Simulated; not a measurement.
**GaH2 (doublet): correlated methods under varied settings at distance Ga1–H2 = 3.014 Å**

Aim: run GaH2 (doublet) at one geometry under a spread of methods and options, and see what each costs and gives.

Program: an electronic-structure code, Gaussian basis. Level of theory: the settings change from run to run. These are calculated values, not measurements.

17 further runs of the same task are left out: 5 for a known fault of the program, 10 that didn't finish, 2 set aside as unsound or not needed.

### Step 1. What is computed

The geometry derives from a PBE0/def2-TZVP stationary point (not a proven minimum). One bond is set to the value named and the two fragments are kept rigid. No spin-orbit coupling is included. The filled d shell of Ga may be among the frozen orbitals whatever the setting's name suggests; the logs give the count.

3 atoms, charge 0, spin multiplicity 2.

Atoms are counted from 1 here; the program's logs count them from 0.

Bond lengths: Ga1–H3 1.593 Å.

### Step 2. MP2 on ROHF/STO-3G

Input file in.yaml:

```yaml
crystal:
  periodic: [false, false, false]
  atoms:
    - {symbol: Ga, position_ang: [0.000000, -0.032139, 0.017326]}
    - {symbol: H, position_ang: [0.000000, 1.464256, -2.598968]}
    - {symbol: H, position_ang: [0.000000, 0.758935, 1.400438]}
basis:
  gaussian: {orbitals: STO-3G}
magnetization: {spin_polarized: false, initial_magnetization: 1}
correlation: {method: mp2, electrons: outside_noble_gas}
scf: {lower_state_search: light}
```

On the command line:

```
dft run in.yaml --threads 1 --pin off --events-out ev --progress --plain --max-ram 2393MiB
```

The log of the run:

```text
Functional definition: HF
  name "HF"
  cite "Fock, Z. Phys. 61, 126 (1930) doi:10.1007/BF01340294"
  parent pbe
  exchange = exact_x
  correlation = 0
195 factors; integrals over basis functions are off by at most 5.5e-5 eV
mean field evaluation 1: about -51745.5428 eV, gradient 1.8e1 eV
mean field evaluation 2: about -51745.5494 eV, gradient 1.8e1 eV
mean field evaluation 4: about -51748.2923 eV, gradient 1.8e1 eV
mean field evaluation 8: about -51749.8572 eV, gradient 9.7e0 eV
mean field evaluation 16: about -51751.4110 eV, gradient 1.0e-5 eV
mean field evaluation 32: about -51751.4250 eV, gradient 4.9e-1 eV
mean field evaluation 64: about -51743.2888 eV, gradient 2.0e1 eV
mean field evaluation 96: about -51751.8867 eV, gradient 1.6e-1 eV
mean field evaluation 128: about -51752.2387 eV, gradient 2.1e-1 eV
mean field evaluation 160: about -51751.4110 eV, gradient 2.5e-6 eV
mean field evaluation 192: about -51748.8970 eV, gradient 7.4e0 eV
mean field evaluation 224: about -51750.5176 eV, gradient 6.3e0 eV
mean field -51752.24482828 eV, -1901.8599185078 hartree, gradient 2.4e-6 eV, S^2 0.750000; 19 other end points of the search recorded, 0 dependent functions left out
mean field evaluation 256: about -51755.5921 eV, gradient 1.8e-1 eV
unrestricted determinant -51755.59492014 eV, -1901.9830321128 hartree, S^2 1.7654
14 core orbitals not correlated: weight in the atoms' cores, before any rotation towards them, 0.004 or more for the frozen orbitals, at most 0.002 for the correlated occupied ones
reference -51752.24482828 eV, -1901.8599185078 hartree; 3, 2 occupied and 3, 4 virtual orbitals, 195 factors
second order -2.05323523 eV of doubles, -0.00024313 eV of singles
WARN: the method's energy lies above the unrestricted determinant's, so it is not that of the lowest state
Total energy: -51754.29830664 eV, -1901.9353824458 hartree
```

Wall time 0.85 s (1 thread of AMD EPYC 9R45, shared host).

The report marks this result as in doubt.

### Step 3. MP2 on UHF/6-31G

Input file in.yaml:

```yaml
crystal:
  periodic: [false, false, false]
  atoms:
    - {symbol: Ga, position_ang: [0.000000, -0.032139, 0.017326]}
    - {symbol: H, position_ang: [0.000000, 1.464256, -2.598968]}
    - {symbol: H, position_ang: [0.000000, 0.758935, 1.400438]}
basis:
  gaussian: {orbitals: 6-31G}
magnetization: {spin_polarized: true, initial_magnetization: 1}
correlation: {method: mp2, electrons: all}
```

Same command.

The log of the run:

```text
Functional definition: HF
  name "HF"
  cite "Fock, Z. Phys. 61, 126 (1930) doi:10.1007/BF01340294"
  parent pbe
  exchange = exact_x
  correlation = 0
320 factors; integrals over basis functions are off by at most 6.3e-4 eV
mean field evaluation 1: about -52351.6790 eV, gradient 6.9e0 eV
mean field evaluation 2: about -52351.6861 eV, gradient 6.9e0 eV
mean field evaluation 4: about -52353.2384 eV, gradient 3.0e0 eV
mean field evaluation 8: about -52353.6887 eV, gradient 5.5e-1 eV
mean field evaluation 16: about -52344.3177 eV, gradient 1.4e1 eV
mean field evaluation 32: about -52352.4161 eV, gradient 5.2e-2 eV
mean field evaluation 64: about -52353.6619 eV, gradient 4.4e-1 eV
mean field -52353.70258564 eV, -1923.9630834080 hartree, gradient 4.7e-6 eV, S^2 0.884501; 10 other end points of the search recorded, 0 dependent functions left out
reference -52353.70258564 eV, -1923.9630834080 hartree; 17, 16 occupied and 16, 17 virtual orbitals, 320 factors
second order -6.68165564 eV of doubles, -0.00000000 eV of singles
Total energy: -52360.38424128 eV, -1924.2086297239 hartree
```

Wall time 0.57 s (1 thread of AMD EPYC 9R45, shared host).

From the report: ⟨S²⟩ of the determinant 0.885 (pure doublet: 0.75).

### Step 4. MP2 on ROHF/def2-SVP

in.yaml, as its differences from that of step 3:

```diff
@@ -7,4 +7,4 @@
 basis:
-  gaussian: {orbitals: 6-31G}
-magnetization: {spin_polarized: true, initial_magnetization: 1}
-correlation: {method: mp2, electrons: all}
+  gaussian: {orbitals: def2-SVP}
+magnetization: {spin_polarized: false, initial_magnetization: 1}
+correlation: {method: mp2, electrons: outside_noble_gas}
```

Same command.

The log of the run, shortened:

```text
Functional definition: HF
  name "HF"
  cite "Fock, Z. Phys. 61, 126 (1930) doi:10.1007/BF01340294"
  parent pbe
[...]
425 factors; integrals over basis functions are off by at most 8.3e-4 eV
[...]
mean field -52355.94624048 eV, -1924.0455362028 hartree, gradient 8.4e-7 eV, S^2 0.750000; 5 other end points of the search recorded, 0 dependent functions left out
[...]
14 core orbitals not correlated: weight in the atoms' cores, before any rotation towards them, 0.999 or more for the frozen orbitals, at most 0.001 for the correlated occupied ones
reference -52355.94624048 eV, -1924.0455362028 hartree; 3, 2 occupied and 25, 26 virtual orbitals, 425 factors
second order -1.38883093 eV of doubles, -0.00862318 eV of singles
Total energy: -52357.34369459 eV, -1924.0968916938 hartree
```

Wall time 1.3 s (1 thread of AMD EPYC 9R45, shared host).

### Step 5. NEVPT4(SD)(1,7)/6-31G

in.yaml, as its differences from that of step 4:

```diff
@@ -7,4 +7,5 @@
 basis:
-  gaussian: {orbitals: def2-SVP}
+  gaussian: {orbitals: 6-31G}
 magnetization: {spin_polarized: false, initial_magnetization: 1}
-correlation: {method: mp2, electrons: outside_noble_gas}
+hamiltonian: {pseudopotentials: {relativity: none}}
+correlation: {method: fic_nevpt4_sd, electrons: outside_noble_gas, active_space: {window: {electrons: 1, orbitals: 7}}}
```

Launched as before.

The log of the run, shortened:

```text
Functional definition: HF
  name "HF"
  cite "Fock, Z. Phys. 61, 126 (1930) doi:10.1007/BF01340294"
  parent pbe
[...]
320 factors; integrals over basis functions are off by at most 6.3e-4 eV
[...]
mean field -52353.63474351 eV, -1923.9605902557 hartree, gradient 3.5e-6 eV, S^2 0.750000; 5 other end points of the search recorded, 0 dependent functions left out
reference -52353.63474351 eV, -1923.9605902557 hartree; 17, 16 occupied and 16, 17 virtual orbitals, 320 factors
state -52353.63474351 eV, -1923.9605902557 hartree
state -52353.63474351 eV, -1923.9605902557 hartree; corrected -52354.78173575 eV, -1924.0027414433 hartree
WARN: 6 active orbitals are nearly empty or full. The corrections depend on them more than the energy does, and are more stable in an active space without them
Total energy: -52354.78173575 eV, -1924.0027414433 hartree
```

Wall time 1.4 s (1 thread of AMD EPYC 9R45, shared host).

From the report: 5 determinants; active occupations 1.00, 0.00, 0.00, 0.00, 0.00, 0.00, 0.00. The report marks this result as in doubt.

### Step 6. BCCD(T) on UHF/6-31G*

Input file in.yaml:

```yaml
crystal:
  periodic: [false, false, false]
  atoms:
    - {symbol: Ga, position_ang: [0.000000, -0.032139, 0.017326]}
    - {symbol: H, position_ang: [0.000000, 1.464256, -2.598968]}
    - {symbol: H, position_ang: [0.000000, 0.758935, 1.400438]}
basis:
  gaussian: {orbitals: "6-31G*"}
magnetization: {spin_polarized: true, initial_magnetization: 1}
correlation: {method: bccd_t, electrons: outside_noble_gas}
accuracy: high
scf: {lower_state_search: full}
output: {forces: true}
```

Same command.

The log of the run, shortened:

```text
Functional definition: HF
  name "HF"
  cite "Fock, Z. Phys. 61, 126 (1930) doi:10.1007/BF01340294"
  parent pbe
[...]
626 factors; integrals over basis functions are off by at most 3.0e-9 eV
[...]
mean field -52355.10726273 eV, -1924.0147043389 hartree, gradient 1.9e-8 eV, S^2 0.912145; 15 other end points of the search recorded, 0 dependent functions left out
determinant -52355.10726273 eV, -1924.0147043389 hartree, with singles and doubles -52356.72189022 eV, -1924.0740408049 hartree
determinant -52353.94164407 eV, -1923.9718686435 hartree, with singles and doubles -52355.17798467 eV, -1924.0173033225 hartree
determinant -52353.76814672 eV, -1923.9654927334 hartree, with singles and doubles -52354.91777508 eV, -1924.0077407962 hartree
determinant -52353.32750181 eV, -1923.9492993314 hartree, with singles and doubles -52356.26028945 eV, -1924.0570772894 hartree
[...]
14 core orbitals not correlated: weight in the atoms' cores, before any rotation towards them, 0.999 or more for the frozen orbitals, at most 0.001 for the correlated occupied ones
reference -52355.10726273 eV, -1924.0147043389 hartree; 3, 2 occupied and 22, 23 virtual orbitals, 626 factors
second order -1.05572176 eV of doubles, -0.00000000 eV of singles
cycle   1  -1.63041821 eV  change   -1.2e-2 eV  update   1.1e-2
[...]
cycle  29  -1.61671723 eV  change   1.6e-10 eV  update  2.1e-10
perturbative correction -0.02569331 eV, -0.0009442119 hartree
[...]
Total energy: -52356.74967326 eV, -1924.0750618129 hartree
Atom 0 at     0.000000    -0.032139     0.017326 Å, force    -0.000000    -0.601331    -1.145948 eV/Å
Atom 1 at     0.000000     1.464256    -2.598968 Å, force     0.000000    -0.035844     0.097165 eV/Å
Atom 2 at     0.000000     0.758935     1.400438 Å, force     0.000000     0.637175     1.048783 eV/Å
Dipole moment:     0.000000     0.035917     0.112025 e Å
```

Wall time 4.6 s (1 thread of AMD EPYC 9R45, shared host).

From the report: ⟨S²⟩ of the determinant 0.912 (pure doublet: 0.75); correlation -1.6424 eV; largest double amplitude 0.07.

### Step 7. MP2 on ROHF/aug-cc-pVDZ

Input file in.yaml:

```yaml
crystal:
  periodic: [false, false, false]
  atoms:
    - {symbol: Ga, position_ang: [0.000000, -0.032139, 0.017326]}
    - {symbol: H, position_ang: [0.000000, 1.464256, -2.598968]}
    - {symbol: H, position_ang: [0.000000, 0.758935, 1.400438]}
basis:
  gaussian: {orbitals: aug-cc-pVDZ}
magnetization: {spin_polarized: false, initial_magnetization: 1}
correlation: {method: mp2, electrons: valence}
output: {forces: true}
```

Launched as before.

The log of the run, shortened:

```text
Functional definition: HF
  name "HF"
  cite "Fock, Z. Phys. 61, 126 (1930) doi:10.1007/BF01340294"
  parent pbe
[...]
576 factors; integrals over basis functions are off by at most 5.3e-4 eV
[...]
mean field -52361.86879940 eV, -1924.2631862284 hartree, gradient 1.5e-6 eV, S^2 0.750000; 5 other end points of the search recorded, 0 dependent functions left out
[...]
9 core orbitals not correlated: weight in the atoms' cores, before any rotation towards them, 1.000 or more for the frozen orbitals, at most 0.000 for the correlated occupied ones
reference -52361.86879940 eV, -1924.2631862284 hartree; 8, 7 occupied and 37, 38 virtual orbitals, 576 factors
second order -1.99071560 eV of doubles, -0.00927042 eV of singles
[...]
Total energy: -52363.86878542 eV, -1924.3366843592 hartree
Atom 0 at     0.000000    -0.032139     0.017326 Å, force     0.000000    -0.435298    -0.725907 eV/Å
Atom 1 at     0.000000     1.464256    -2.598968 Å, force    -0.000000     0.003978     0.016889 eV/Å
Atom 2 at     0.000000     0.758935     1.400438 Å, force    -0.000000     0.431321     0.709019 eV/Å
Dipole moment:    -0.000000    -0.009404     0.031859 e Å
```

It took 1.9 s on 1 thread of AMD EPYC 9R45, shared host.

### Step 8. All runs side by side

 † marks a result that the program doubts.

| level | correlated | functions | energy (eV) | time |
| --- | --- | --- | --- | --- |
| MP2 on ROHF/STO-3G † | outside noble gas | 20 | -51754.2983 | 0.85 s |
| MP2 on UHF/6-31G | all | 33 | -52360.3842 | 0.57 s |
| MP2 on ROHF/def2-SVP | outside noble gas | 42 | -52357.3437 | 1.3 s |
| NEVPT4(SD)(1,7)/6-31G † | outside noble gas | 33 | -52354.7817 | 1.4 s |
| BCCD(T) on UHF/6-31G* | outside noble gas | 39 | -52356.7497 | 4.6 s |
| MP2 on ROHF/aug-cc-pVDZ | valence | 54 | -52363.8688 | 1.9 s |

### Step 9. Outcome

| quantity | value |
| --- | --- |
| runs | 6 |
| quickest | MP2 on UHF/6-31G, 0.57 s |
| slowest | BCCD(T) on UHF/6-31G*, 4.6 s |

In words: Total energies in different bases, with other cores or another treatment of relativity can't be set against each other. BCCD(T) on UHF/6-31G* took 8 times as long as MP2 on UHF/6-31G; the jobs differ in more than the method.
